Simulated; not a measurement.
# MoPd (P-6m2): further runs

The runs below take MoPd through single point, equation of state, with r2SCAN.

Program: an electronic-structure code. These are calculated values, not measurements. Logs are shortened: lines on timing, memory, paths and dates and some standing lists are left out, and cuts for length are marked.

## 1. The structure

Symmetry: P-6m2, No. 187, hexagonal system. The conventional cell has a = 2.794 Å, b = 2.794 Å, c = 4.566 Å, α = 90.00°, β = 90.00°, γ = 120.00°. Pd (site symmetry -6m2) has 6 Pd at 2.79 Å and 6 Mo at 2.80 Å as nearest neighbours. Mo (site symmetry -6m2) has 6 Mo at 2.79 Å and 6 Pd at 2.80 Å as nearest neighbours.

The cell comes from a database or a generator and needn't be the stable form of this composition.

## 2. Single point, r2SCAN, 14.51 Å³/atom (volume scaled by 0.94)

File input.yaml:

```yaml
crystal:
  lattice:
    - [2.7368617858, 0.0, 0.0]
    - [-1.3684308929, 2.3701918332, 0.0]
    - [0.0, 0.0, 4.4731535988]
  atoms:
    - { symbol: Pd, position: [0.3333333333, 0.6666666667, 0.0] }
    - { symbol: Mo, position: [0.6666666667, 0.3333333333, 0.5] }
hamiltonian:
  xc: r2scan
  pseudopotentials: { kind: paw }
kpoints:
  mp_grid: { grid: [11, 11, 6] }
scf:
  occupations: { method: fermi_dirac, width: 0.05 }
output:
  forces: true
  stress: true
  eigenvalues: true
```

Potentials or basis: built-in PAW.

On the command line:

```sh
dft run input.yaml --threads 2 --pin off --max-ram 5632MiB --backend cpu --events-out ev --progress --plain --runs-dir out
```

Standard output:

```text
Warning: RAYON_NUM_THREADS=2 ignored (pool sized by the plan → 2); use --threads N
Engine: dft, x86_64-unknown-linux-gnu
Pseudopotentials: kind: paw
Pseudopotential: Pd, paw, valence charge 18, recommended cutoff 500 eV (meta_gga), Pd.paw
Pseudopotential: Mo, paw, valence charge 14, recommended cutoff 500 eV (meta_gga), Mo.paw
Functional definition: r2SCAN
  parameter k0 = 0.174
  parameter k1 = 0.065
  parameter a1 = 4.9479
  exchange = r2scan_x(k0 = k0, k1 = k1, a1 = a1)
  correlation = r2scan_c
Crystal: 2 atoms, lattice volume = 29.017 Å³
Basis set: ecut = 500 eV, 713 PW (Γ), exchange–correlation on 80×80×144 points (64 copies of the dense FFT grid, shifted against one another)
Bands: 20, of which v1, the nominal top of the filled ones, is band 16 counted from 1 (15 counted from 0)
Symmetry: 12 space group operations
Space group: P-6m2 (ITA 187), of the structure as read, at distance tolerance 3.1e-5 Å
k-points: 64 of 726 (time reversal used)
Non-local potential: Pd, projectors of the file, l = 0: 2, l = 1: 2, l = 2: 2, l = 3: 1
Non-local potential: Mo, projectors of the file, l = 0: 3, l = 1: 2, l = 2: 2, l = 3: 1
PAW form: soft (Blöchl's): semilocal exchange-correlation on the pseudo side does not see the compensation charge
PAW frozen core: Pd, regenerated for the run's functional (the file was generated under x = pbe(κ = 0.804, μ = 0.2195149727645171), c = pbe(β = 0.06672455060314922))
PAW frozen core: Mo, regenerated for the run's functional (the file was generated under x = pbe(κ = 0.804, μ = 0.2195149727645171), c = pbe(β = 0.06672455060314922))
PAW one-centre angular grid: Pd, 590 points (default); XC on 160 Gauss nodes
PAW one-centre angular grid: Mo, 590 points (default); XC on 160 Gauss nodes
Initial density: superposition of atomic densities (neutral atoms: chi_scale 0, normalization atom), corrected by the library's trained network
Initial wavefunctions: pseudopotential atomic-orbital guess
Functional: x = r2scan, c = r2scan; τ floored in thin density (d = 2e-4 eV/Å³)
SCF iter   1: F=—  HF=-11953.166144 eV  |F-HF|=—  |Δ(HF+E_count)|=         —  Δρ=2.26e-2  dr2=2.65e-1  dr2_τ=3.51e-2  ethr=1.77e-3  ⟨swp⟩=5.7  Hψ=5700  notcnv=0
preconditioner: auto → none  [metal: Δε(μ)=0.027 eV  Ē_g=6.670 eV  σ=0.050 eV  W_gap=0.14  n_scr=8 (ndim 8)  ℏωp=27.6 eV  f_vac=0.000  D(μ)=1.22/eV (n_scr^D=8)  sad-step TF]
SCF iter   2: F=—  HF=-11953.159885 eV  |F-HF|=—  |Δ(HF+E_count)|=   6.26e-3  Δρ=1.04e-2  dr2=1.41e-2  dr2_τ=8.21e-3  ethr=8.29e-4  ⟨swp⟩=2.0  Hψ=2013  notcnv=0
SCF iter   3: F=—  HF=-11953.159056 eV  |F-HF|=—  |Δ(HF+E_count)|=   8.29e-4  Δρ=3.82e-3  dr2=1.43e-3  dr2_τ=2.59e-4  ethr=4.41e-5  ⟨swp⟩=2.0  Hψ=2421  notcnv=0
SCF iter   4: F=—  HF=-11953.159646 eV  |F-HF|=—  |Δ(HF+E_count)|=   5.90e-4  Δρ=1.71e-3  dr2=5.87e-4  dr2_τ=5.92e-5  ethr=4.47e-6  ⟨swp⟩=2.1  Hψ=1812  notcnv=0
SCF iter   5: F=—  HF=-11953.159799 eV  |F-HF|=—  |Δ(HF+E_count)|=   1.53e-4  Δρ=4.32e-4  dr2=1.50e-5  dr2_τ=2.35e-6  ethr=1.83e-6  ⟨swp⟩=2.4  Hψ=1871  notcnv=0
SCF iter   6: F=—  HF=-11953.159824 eV  |F-HF|=—  |Δ(HF+E_count)|=   2.51e-5  Δρ=9.95e-5  dr2=2.29e-6  dr2_τ=1.26e-7  ethr=4.70e-8  ⟨swp⟩=2.0  Hψ=1809  notcnv=0
SCF iter   7: F=—  HF=-11953.159825 eV  |F-HF|=—  |Δ(HF+E_count)|=   1.18e-6  Δρ=2.36e-5  dr2=1.03e-7  dr2_τ=5.21e-9  ethr=7.16e-9  ⟨swp⟩=2.1  Hψ=1796  notcnv=0
SCF iter   8: F=-11953.159825 eV  HF=-11953.159825 eV  |F-HF|=4.55e-9  |Δ(HF+E_count)|=   5.25e-8  Δρ=3.48e-6  dr2=7.18e-9  dr2_τ=2.27e-10  ethr=3.13e-10  ⟨swp⟩=4.5  Hψ=4667  notcnv=0
SCF 1 converged in 8 iterations: F = -11953.159825 eV  dr2 = 7.18e-9
SCF converged after 8 iterations
Free energy (F): -11953.159825 eV
Harris-Foulkes:  -11953.159825 eV  (|F-HF|=4.55e-9)
Internal energy: -11953.150219 eV  (E = F + TS)
E sigma→0 (E₀):  -11953.155022 eV
Entropy (-TS):   -0.009605 eV (-4.803 meV/atom)
Fermi energy:    21.860236 eV
--- Per-component energies (eV) ---
  E_band       = -189.170469
  E_kinetic    = 957.481665
  E_local      = -2540.362012  (includes V_loc(G=0)·N_el)
  E_nonlocal   = 358.930616
  E_hartree    = 991.454301
  E_xc         = -340.153811
  E_vxc        = -491.323250  (∫ρ·V_xc dr)
  E_paw        = -6988.642278  (= ΣΔE_a)
  E_vpaw       = -491.310577  (= ΣTr[D̂ρ^β])
  E_aug_tail   = 0.000125  (compensation charges beyond the density's cutoff)
  E_vtau       = 34.504881  (kinetic-family band-sum trace: ∫τ·v_τ [+ j·A + Jᵃ·Aᵃ] dr)
  E_ewald      = -4391.185534
  E_core_change = -0.673290  (= ΣΔE_core)
  E_smearing   = -0.009605  (= −TS)
  E_closure    = 0.000000  (closes the sum)
  Σ components = -11953.159825   (vs F -11953.159825, Δ=0.00e0)
--- Forces (eV/Å), atoms counted from 1 ---
  atom   1  Pd     0.00000000    -0.00000000     0.00000000
  atom   2  Mo     0.00000000    -0.00000000     0.00000000
  max |Σ_I F_I| component: 4.63e-17 eV/Å
--- Stress (GPa, compression-positive) ---
        8.629409      -0.000000       0.000000
       -0.000000       8.629409       0.000000
        0.000000       0.000000       9.814927
  P = ⅓ Tr σ = 9.0246 GPa (90.246 kbar)
--- Band table (eV; the first three rows and the last of 64) ---
  k-point 0: bands = ["-65.6738", "-41.2034", "-30.7405", "-30.2836", "-30.2836", "-14.6309", "-13.7127", "-13.7127", "13.7823", "15.5856", "18.2314", "18.2314", "19.0581", "19.3471", "19.3471", "21.1597", "21.1597", "22.6255", "24.4241", "24.4241"]
  k-point 1: bands = ["-65.6738", "-41.2041", "-30.7376", "-30.2835", "-30.2835", "-14.6400", "-13.7129", "-13.7129", "14.0767", "15.6680", "18.1965", "18.1965", "18.8883", "19.2894", "19.2894", "21.2989", "21.2989", "21.8189", "24.4285", "24.4285"]
  k-point 2: bands = ["-65.6738", "-41.2055", "-30.7318", "-30.2835", "-30.2835", "-14.6582", "-13.7132", "-13.7132", "14.8345", "15.8651", "18.1423", "18.1423", "18.3930", "19.1617", "19.1617", "20.4049", "21.6001", "21.6001", "24.4073", "24.4073"]
  k-point 63: bands = ["-65.6272", "-40.9365", "-30.6824", "-30.5633", "-30.4948", "-14.8355", "-14.5622", "-14.3954", "16.6058", "16.8047", "17.3719", "17.4523", "18.2924", "19.8964", "20.6907", "21.4768", "22.2129", "24.2083", "28.2440", "31.0461"]
```

Wall time 2.8 s (2 threads of Intel Xeon Platinum 8375C at 2.90GHz (Ice Lake), shared host); peak memory 0.47 GiB.

What came out:

```
Free energy            : -11953.1598 eV
Pressure               : 9.0 GPa
Band gap on the k mesh : none (metal or under the smearing width)
```

Caveat: the PAW data sets come from PBE, with cores solved anew for the run's functional, which leaves a small shift of forces and pressure.

## 3. Single point, r2SCAN, 14.82 Å³/atom (volume scaled by 0.96)

input.yaml: that of step 2 with these lines changed.

```diff
@@ -2,5 +2,5 @@
   lattice:
-    - [2.7368617858, 0.0, 0.0]
-    - [-1.3684308929, 2.3701918332, 0.0]
-    - [0.0, 0.0, 4.4731535988]
+    - [2.7561360954, 0.0, 0.0]
+    - [-1.3780680477, 2.3868838749, 0.0]
+    - [0.0, 0.0, 4.5046557184]
   atoms:
@@ -19 +19,5 @@
   eigenvalues: true
+  write_density: true
+  write_potential: true
+  elf: true
+  volumetric_format: npy
```

Potentials or basis: built-in PAW.

On the command line:

```sh
dft run input.yaml --threads 2 --pin off --max-ram 5632MiB --backend cpu --events-out ev --progress --plain --runs-dir out
```

Wall time 3.7 s (2 threads of Intel Xeon Platinum 8375C at 2.90GHz (Ice Lake), shared host); peak memory 0.5 GiB.

The run converged. Its results:

```
Free energy            : -11953.1834 eV
Pressure               : 3.3 GPa
Band gap on the k mesh : none (metal or under the smearing width)
```

Caveat: the PAW data sets come from PBE, with cores solved anew for the run's functional, which leaves a small shift of forces and pressure.

## 4. Single point, r2SCAN, 15.13 Å³/atom (volume scaled by 0.98)

input.yaml: that of step 3 with these lines changed.

```diff
@@ -2,5 +2,5 @@
   lattice:
-    - [2.7561360954, 0.0, 0.0]
-    - [-1.3780680477, 2.3868838749, 0.0]
-    - [0.0, 0.0, 4.5046557184]
+    - [2.7751445312, 0.0, 0.0]
+    - [-1.3875722656, 2.4033456632, 0.0]
+    - [0.0, 0.0, 4.5357232913]
   atoms:
@@ -19,5 +19 @@
   eigenvalues: true
-  write_density: true
-  write_potential: true
-  elf: true
-  volumetric_format: npy
```

On the command line:

```sh
dft run input.yaml --threads 2 --pin off --max-ram 5632MiB --backend cpu --events-out ev --progress --plain --runs-dir out
```

It took 3 s on 2 threads of Intel Xeon Platinum 8375C at 2.90GHz (Ice Lake), shared host; peak memory 0.5 GiB.

The run converged. Its results:

```yaml
Free_energy: -11953.1862 eV
Pressure: -1.8 GPa
Band_gap_on_the_k_mesh: none (metal or under the smearing width)
```

Caveat: the PAW data sets come from PBE, with cores solved anew for the run's functional, which leaves a small shift of forces and pressure.

## 5. Single point, r2SCAN, 15.43 Å³/atom

input.yaml: that of step 4 with these lines changed.

```diff
@@ -2,5 +2,5 @@
   lattice:
-    - [2.7751445312, 0.0, 0.0]
-    - [-1.3875722656, 2.4033456632, 0.0]
-    - [0.0, 0.0, 4.5357232913]
+    - [2.7938960766, 0.0, 0.0]
+    - [-1.3969480383, 2.4195849779, 0.0]
+    - [0.0, 0.0, 4.566371]
   atoms:
```

On the command line:

```sh
dft run input.yaml --threads 2 --pin off --max-ram 5632MiB --backend cpu --events-out ev --progress --plain --runs-dir out
```

Run time: 3 s. Hardware: 2 threads of Intel Xeon Platinum 8375C at 2.90GHz (Ice Lake), shared host; peak memory 0.5 GiB.

Results (log left out):

```
Free energy            : -11953.1705 eV
Pressure               : -6.3 GPa
Band gap on the k mesh : none (metal or under the smearing width)
```

Caveat: the PAW data sets come from PBE, with cores solved anew for the run's functional, which leaves a small shift of forces and pressure.

## 6. Single point, r2SCAN, 15.74 Å³/atom (volume scaled by 1.02)

input.yaml: that of step 5 with these lines changed.

```diff
@@ -2,5 +2,5 @@
   lattice:
-    - [2.7938960766, 0.0, 0.0]
-    - [-1.3969480383, 2.4195849779, 0.0]
-    - [0.0, 0.0, 4.566371]
+    - [2.8123992389, 0.0, 0.0]
+    - [-1.4061996194, 2.4356091865, 0.0]
+    - [0.0, 0.0, 4.5966127489]
   atoms:
```

Potentials or basis: built-in PAW.

On the command line:

```sh
dft run input.yaml --threads 2 --pin off --max-ram 5632MiB --backend cpu --events-out ev --progress --plain --runs-dir out
```

Run time: 2.9 s. Hardware: 2 threads of Intel Xeon Platinum 8375C at 2.90GHz (Ice Lake), shared host; peak memory 0.51 GiB.

It converged, with:

| Item | Value |
| --- | --- |
| Free energy | -11953.1385 eV |
| Pressure | -10.3 GPa |
| Band gap on the k mesh | none (metal or under the smearing width) |

Caveat: the PAW data sets come from PBE, with cores solved anew for the run's functional, which leaves a small shift of forces and pressure.

## 7. Single point, r2SCAN, 16.05 Å³/atom (volume scaled by 1.04)

input.yaml: that of step 6 with these lines changed.

```diff
@@ -2,5 +2,5 @@
   lattice:
-    - [2.8123992389, 0.0, 0.0]
-    - [-1.4061996194, 2.4356091865, 0.0]
-    - [0.0, 0.0, 4.5966127489]
+    - [2.8306620833, 0.0, 0.0]
+    - [-1.4153310417, 2.4514252737, 0.0]
+    - [0.0, 0.0, 4.62646172]
   atoms:
@@ -19 +19,5 @@
   eigenvalues: true
+  write_density: true
+  write_potential: true
+  elf: true
+  volumetric_format: npy
```

On the command line:

```sh
dft run input.yaml --threads 2 --pin off --max-ram 5632MiB --backend cpu --events-out ev --progress --plain --runs-dir out
```

Wall time 3.8 s (2 threads of Intel Xeon Platinum 8375C at 2.90GHz (Ice Lake), shared host); peak memory 0.49 GiB.

Results (log left out):

```
Free energy            : -11953.0919 eV
Pressure               : -13.8 GPa
Band gap on the k mesh : none (metal or under the smearing width)
```

Caveat: the PAW data sets come from PBE, with cores solved anew for the run's functional, which leaves a small shift of forces and pressure.

## 8. Single point, r2SCAN, 16.36 Å³/atom (volume scaled by 1.06)

input.yaml: that of step 7 with these lines changed.

```diff
@@ -2,5 +2,5 @@
   lattice:
-    - [2.8306620833, 0.0, 0.0]
-    - [-1.4153310417, 2.4514252737, 0.0]
-    - [0.0, 0.0, 4.62646172]
+    - [2.8486922642, 0.0, 0.0]
+    - [-1.4243461321, 2.4670398684, 0.0]
+    - [0.0, 0.0, 4.6559304235]
   atoms:
```

On the command line:

```sh
dft run input.yaml --threads 2 --pin off --max-ram 5632MiB --backend cpu --events-out ev --progress --plain --runs-dir out
```

Run time: 3.8 s. Hardware: 2 threads of Intel Xeon Platinum 8375C at 2.90GHz (Ice Lake), shared host; peak memory 0.51 GiB.

The run converged. Its results:

```
Free energy            : -11953.0325 eV
Pressure               : -17.0 GPa
Band gap on the k mesh : none (metal or under the smearing width)
```

Caveat: the PAW data sets come from PBE, with cores solved anew for the run's functional, which leaves a small shift of forces and pressure.

## 9. Equation of state, r2SCAN

Potentials or basis: built-in PAW.

No new run: the results of the series are fitted here.

What came out:

```
Equilibrium volume                        : 15.01 Å³/atom
Bulk modulus at fixed shape and positions : 243 GPa
Pressure derivative of the bulk modulus   : 4.8
```

Energy against volume, from the lowest point:
```
volume (Å³/atom)  energy (meV/atom)
          14.508              13.17
          14.817               1.40
          15.126               0.00
          15.434               7.84
          15.743              23.83
          16.052              47.11
          16.361              76.82
```

Caveat: the cell was scaled at fixed shape and fractional positions, which overstates the stiffness of a crystal with free parameters, most of all of layers and chains; the PAW data sets were made with another functional, which shifts forces and pressure a little.
